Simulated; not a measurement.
# ScB2: energies, forces and stress near the listed structure, part 2 of 2

How do energy, forces, pressure and gap of ScB2 change under further strains and shifts, distortions that keep the symmetry, other functionals? Each case is one self-consistent run.

DFT PBEsol, scalar-relativistic, plane waves, PAW. Earlier steps stand in the parts before.

### Step 6. Variant: ecutwfc 300 eV, ecutrho_ratio 8, chi_scale 0.1

Contents of input.yaml:

```yaml
crystal:
  lattice:
    - [3.1642064905, -0.1799594995, -0.0520379998]
    - [-1.7379527435, 2.9057188805, -0.1376598009]
    - [-0.0581504, -0.2112, 3.8670368]
  atoms:
    - { symbol: Sc, position: [0.0, 0.0, 0.0] }
    - { symbol: B, position: [0.3238117218, 0.654736095, 0.5864333414] }
    - { symbol: B, position: [0.6761882782, 0.345263905, 0.4135666586] }
basis:
  ecutwfc: "300 eV"
  ecutrho_ratio: 8
kpoints:
  mp_grid: { grid: [14, 14, 10] }
hamiltonian:
  xc: pbesol
scf:
  occupations: { method: gaussian, width: 0.1 }
  initial_density: { chi_scale: 0.1 }
output:
  forces: true
  eigenvalues: true
  stress: true
```

On the command line:

```bash
> dft run input.yaml --threads 1 --pin off --max-ram 1331MiB --backend cpu --events-out ev --progress --plain --runs-dir out
```

The log of the run, cut to the lines that bear on the results:

```text
Warning: basis.ecutwfc = 300 eV is below the records' recommended 420 eV, and the density's cutoff is lower with it unless basis.ecutrho_ratio is high enough to keep the records' density cutoff: compare with a run at a higher cutoff
Warning: RAYON_NUM_THREADS=1 ignored (pool sized by the plan → 1); use --threads N
[...]
Pseudopotentials: kind: paw
Pseudopotential: Sc, paw, valence charge 11, recommended cutoff 420 eV (normal), Sc.paw
Pseudopotential: B, paw, valence charge 3, recommended cutoff 420 eV (normal), B.paw
Functional definition: PBEsol
[...]
Crystal: 3 atoms, lattice volume = 34.224 Å³
Basis set: ecut = 300 eV, 413 PW (Γ), exchange–correlation on 54×60×64 points (8 copies of the dense FFT grid, shifted against one another)
Bands: 13, of which v1, the nominal top of the filled ones, is band 9 counted from 1 (8 counted from 0)
Symmetry: 2 space group operations
Space group: P-1 (ITA 2), of the structure as read, at distance tolerance 3.2e-5 Å
k-points: 984 of 1960
[...]
SCF iter   1: F=—  HF=-2417.649187 eV  |F-HF|=—  |Δ(HF+E_count)|=         —  Δρ=5.62e-2  dr2=1.40e0  ethr=3.10e-3  ⟨swp⟩=4.1  Hψ=62993  notcnv=0
[...]
SCF iter   7: F=-2417.248477 eV  HF=-2417.248477 eV  |F-HF|=1.95e-9  |Δ(HF+E_count)|=   2.80e-8  Δρ=3.47e-6  dr2=3.64e-9  ethr=5.88e-10  ⟨swp⟩=5.8  Hψ=52984  notcnv=0
[...]
SCF converged after 7 iterations
Free energy (F): -2417.248477 eV
[...]
E sigma→0 (E₀):  -2417.245451 eV
Entropy (-TS):   -0.006051 eV (-2.017 meV/atom)
Fermi energy:    10.190014 eV
[...]
--- Forces (eV/Å), atoms counted from 1 ---
  atom   1  Sc     0.00000000     0.00000000     0.00000000
  atom   2  B     -0.16185316    -0.64390854    -3.31992753
  atom   3  B      0.16185316     0.64390854     3.31992753
[...]
--- Stress (GPa, compression-positive) ---
        2.817100      16.273506      10.148323
       16.273506     -10.364661       9.742426
       10.148323       9.742426     -21.499226
  P = ⅓ Tr σ = -9.6823 GPa (-96.823 kbar)
--- Band table (eV; the first three rows and the last of 984) ---
  k-point 0: bands = ["-38.0022", "-16.8149", "-16.5807", "-16.4859", "-0.5855", "8.5263", "8.8971", "9.5427", "10.5069", "13.7223", "13.8828", "15.0514", "15.2082"]
[...]
```

Wall time 19 s (1 thread of an Arm CPU, shared host); peak memory 0.53 GiB.

| run | ending | energy change | pressure (GPa) | gap (eV) | force (eV/Å) | cycles | time |
| --- | --- | --- | --- | --- | --- | --- | --- |
| step 5 | converged | 0 | -10.0 | 0.00 | 3.40 | 6 | 24 s |
| variant | converged | +38.1 meV/atom | -9.7 | 0.00 | 3.39 | 7 | 19 s |

Changing the cutoff, numerical grids and start moves the energy by +38.1 meV/atom. The log warns that the cutoff is under what these potentials recommend, so the shift holds truncation error. These settings are too coarse to quote as the system's properties.

### Step 7. A change within a subgroup

The change: strain xx, yy, zz, yz, xz, xy = +3.6, +3.6, +0.6, -2.0, +0.0, +0.0 %; atoms moved by 0.03 Å root mean square, at most 0.04 Å.

Contents of input.yaml:

```yaml
crystal:
  lattice:
    - [3.2639354902, 0.0, 0.0]
    - [-1.6319677451, 2.8271966468, -0.0545596003]
    - [0.0, -0.0704, 3.5420704]
  atoms:
    - { symbol: Sc, position: [-1.50682e-05, -3.01364e-05, 0.0084134379] }
    - { symbol: B, position: [0.3344472998, 0.6688945996, 0.5030681954] }
    - { symbol: B, position: [0.6655677684, 0.3311355368, 0.4885183667] }
basis:
  ecutwfc: 420
kpoints:
  mp_grid: { grid: [14, 14, 10] }
hamiltonian:
  xc: pbesol
scf:
  occupations: { method: gaussian, width: 0.1 }
output:
  forces: true
  stress: true
  eigenvalues: true
  populations: true
```

On the command line:

```bash
> dft run input.yaml --threads 1 --pin off --max-ram 1331MiB --backend cpu --events-out ev --progress --plain --runs-dir out
```

The log of the run, cut to the lines that bear on the results:

```text
Warning: RAYON_NUM_THREADS=1 ignored (pool sized by the plan → 1); use --threads N
[...]
Pseudopotentials: kind: paw
Pseudopotential: Sc, paw, valence charge 11, recommended cutoff 420 eV (normal), Sc.paw
Pseudopotential: B, paw, valence charge 3, recommended cutoff 420 eV (normal), B.paw
Functional definition: PBEsol
[...]
Crystal: 3 atoms, lattice volume = 32.673 Å³
Basis set: ecut = 420 eV, 645 PW (Γ), exchange–correlation on 48×48×48 points (8 copies of the dense FFT grid, shifted against one another)
Bands: 13, of which v1, the nominal top of the filled ones, is band 9 counted from 1 (8 counted from 0)
Symmetry: 2 space group operations
Space group: Cm (ITA 8), of the structure as read, at distance tolerance 3.2e-5 Å
k-points: 534 of 1960 (time reversal used)
[...]
SCF converged after 6 iterations
Free energy (F): -2419.142422 eV
[...]
E sigma→0 (E₀):  -2419.140415 eV
Entropy (-TS):   -0.004013 eV (-1.338 meV/atom)
Fermi energy:    11.011228 eV
[...]
--- Forces (eV/Å), atoms counted from 1 ---
  atom   1  Sc     0.00000000    -0.06140835    -0.31301776
  atom   2  B      0.00000000    -0.08435118    -0.17697443
  atom   3  B      0.00000000     0.14576183     0.49000806
[...]
--- Stress (GPa, compression-positive) ---
      -20.779373       0.000000      -0.000000
        0.000000     -21.173844       5.877502
       -0.000000       5.877502      -9.491040
  P = ⅓ Tr σ = -17.1481 GPa (-171.481 kbar)
--- Band table (eV; the first three rows and the last of 534) ---
  k-point 0: bands = ["-37.3365", "-16.1346", "-15.8961", "-15.8944", "-0.2485", "9.6159", "9.9069", "9.9783", "10.7147", "14.6598", "14.6682", "15.5763", "15.6890"]
[...]
--- Löwdin populations: 3 sites ---
  site symbol       q [e]
     0     Sc     10.0858
     1      B      3.4415
     2      B      3.4421
  spilling = 0.001798 (of n_electrons = 17.000000)
```

It took 29 s on 1 thread of an Arm CPU, shared host; peak memory 0.53 GiB.

By site:

| atom | Löwdin electrons |
| --- | --- |
| Sc1 | 10.09 |
| B2 | 3.44 |
| B3 | 3.44 |

### Step 8. A change within the space group

Against the listed cell: strain xx, yy, zz, yz, xz, xy = -5.3, -5.3, +3.7, +0.0, +0.0, +0.0 %.

Contents of input.yaml:

```yaml
crystal:
  lattice:
    - [2.981978991, 0.0, 0.0]
    - [-1.4909894956, 2.5824695598, 0.0]
    - [0.0, 0.0, 3.6490432]
  atoms:
    - { symbol: Sc, position: [0.0, 0.0, 0.0] }
    - { symbol: B, position: [0.3333333333, 0.6666666667, 0.5] }
    - { symbol: B, position: [0.6666666667, 0.3333333333, 0.5] }
basis:
  ecutwfc: 420
kpoints:
  mp_grid: { grid: [15, 15, 12] }
hamiltonian:
  xc: pbesol
scf:
  occupations: { method: gaussian, width: 0.1 }
output:
  forces: true
  stress: true
  eigenvalues: true
```

On the command line:

```bash
> dft run input.yaml --threads 1 --pin off --max-ram 1331MiB --backend cpu --events-out ev --progress --plain --runs-dir out
```

The log of the run, cut to the lines that bear on the results:

```text
Warning: RAYON_NUM_THREADS=1 ignored (pool sized by the plan → 1); use --threads N
[...]
Pseudopotentials: kind: paw
Pseudopotential: Sc, paw, valence charge 11, recommended cutoff 420 eV (normal), Sc.paw
Pseudopotential: B, paw, valence charge 3, recommended cutoff 420 eV (normal), B.paw
Functional definition: PBEsol
[...]
Crystal: 3 atoms, lattice volume = 28.101 Å³
Basis set: ecut = 420 eV, 529 PW (Γ), exchange–correlation on 40×40×50 points (8 copies of the dense FFT grid, shifted against one another)
Bands: 13, of which v1, the nominal top of the filled ones, is band 9 counted from 1 (8 counted from 0)
Symmetry: 24 space group operations
Space group: P6/mmm (ITA 191), of the structure as read, at distance tolerance 3.0e-5 Å
k-points: 189 of 2700
[...]
SCF iter   1: F=—  HF=-2419.141174 eV  |F-HF|=—  |Δ(HF+E_count)|=         —  Δρ=4.27e-3  dr2=4.93e-3  ethr=1.77e-3  ⟨swp⟩=4.3  Hψ=11880  notcnv=0
[...]
SCF iter   6: F=-2419.139136 eV  HF=-2419.139136 eV  |F-HF|=2.50e-11  |Δ(HF+E_count)|=  9.36e-10  Δρ=8.81e-7  dr2=8.79e-11  ethr=2.13e-10  ⟨swp⟩=2.7  Hψ=8122  notcnv=0
[...]
SCF converged after 6 iterations
Free energy (F): -2419.139136 eV
[...]
E sigma→0 (E₀):  -2419.136989 eV
Entropy (-TS):   -0.004293 eV (-1.431 meV/atom)
Fermi energy:    12.921779 eV
[...]
--- Forces (eV/Å), atoms counted from 1 ---
  atom   1  Sc     0.00000000     0.00000000     0.00000000
  atom   2  B      0.00000000     0.00000000     0.00000000
  atom   3  B     -0.00000000    -0.00000000     0.00000000
[...]
--- Stress (GPa, compression-positive) ---
       25.605776      -0.000000       0.000000
       -0.000000      25.605776       0.000000
        0.000000       0.000000     -10.933745
  P = ⅓ Tr σ = 13.4259 GPa (134.259 kbar)
--- Band table (eV; the first three rows and the last of 189) ---
  k-point 0: bands = ["-34.9747", "-13.8320", "-13.3527", "-13.3527", "0.9522", "10.6162", "12.0622", "12.6221", "12.6221", "17.3967", "17.3967", "17.5998", "17.5998"]
[...]
```

It took 4.4 s on 1 thread of an Arm CPU, shared host; peak memory 0.34 GiB.

### Step 9. Summary of results

The summary covers parts 1 to 2.

```
step                                          case  energy (meV/atom)  pressure (GPa)  largest force (eV/Å)  gap on the mesh (eV)
   2  another functional, on a distorted cell: PBE                n/a           -21.5                  0.00                  0.00
   3                    a change within a subgroup               +0.0           -12.7                  1.58                  0.00
   4                a distortion of lower symmetry            +440.1*            -5.7                  4.22                  0.00
   5                a distortion of lower symmetry            +553.3*           -10.0                  3.40                  0.00
   7                    a change within a subgroup             -40.3*           -17.1                  0.51                  0.00
   8               a change within the space group             -39.1*            13.4                  0.00                  0.00
```

Energies are counted from step 3, with the smearing taken to zero; a star marks another k mesh, which can shift energies by itself, so starred rows don't rank against the others. Other atoms or functionals have another zero of energy (n/a). A gap of 0.00 means none on the mesh at this level.

Among the distorted cells of the listed formula and level the largest force, 4.22 eV/Å, acts on B2 in step 4. The distorted cells of the listed formula and level show no gap on the mesh.
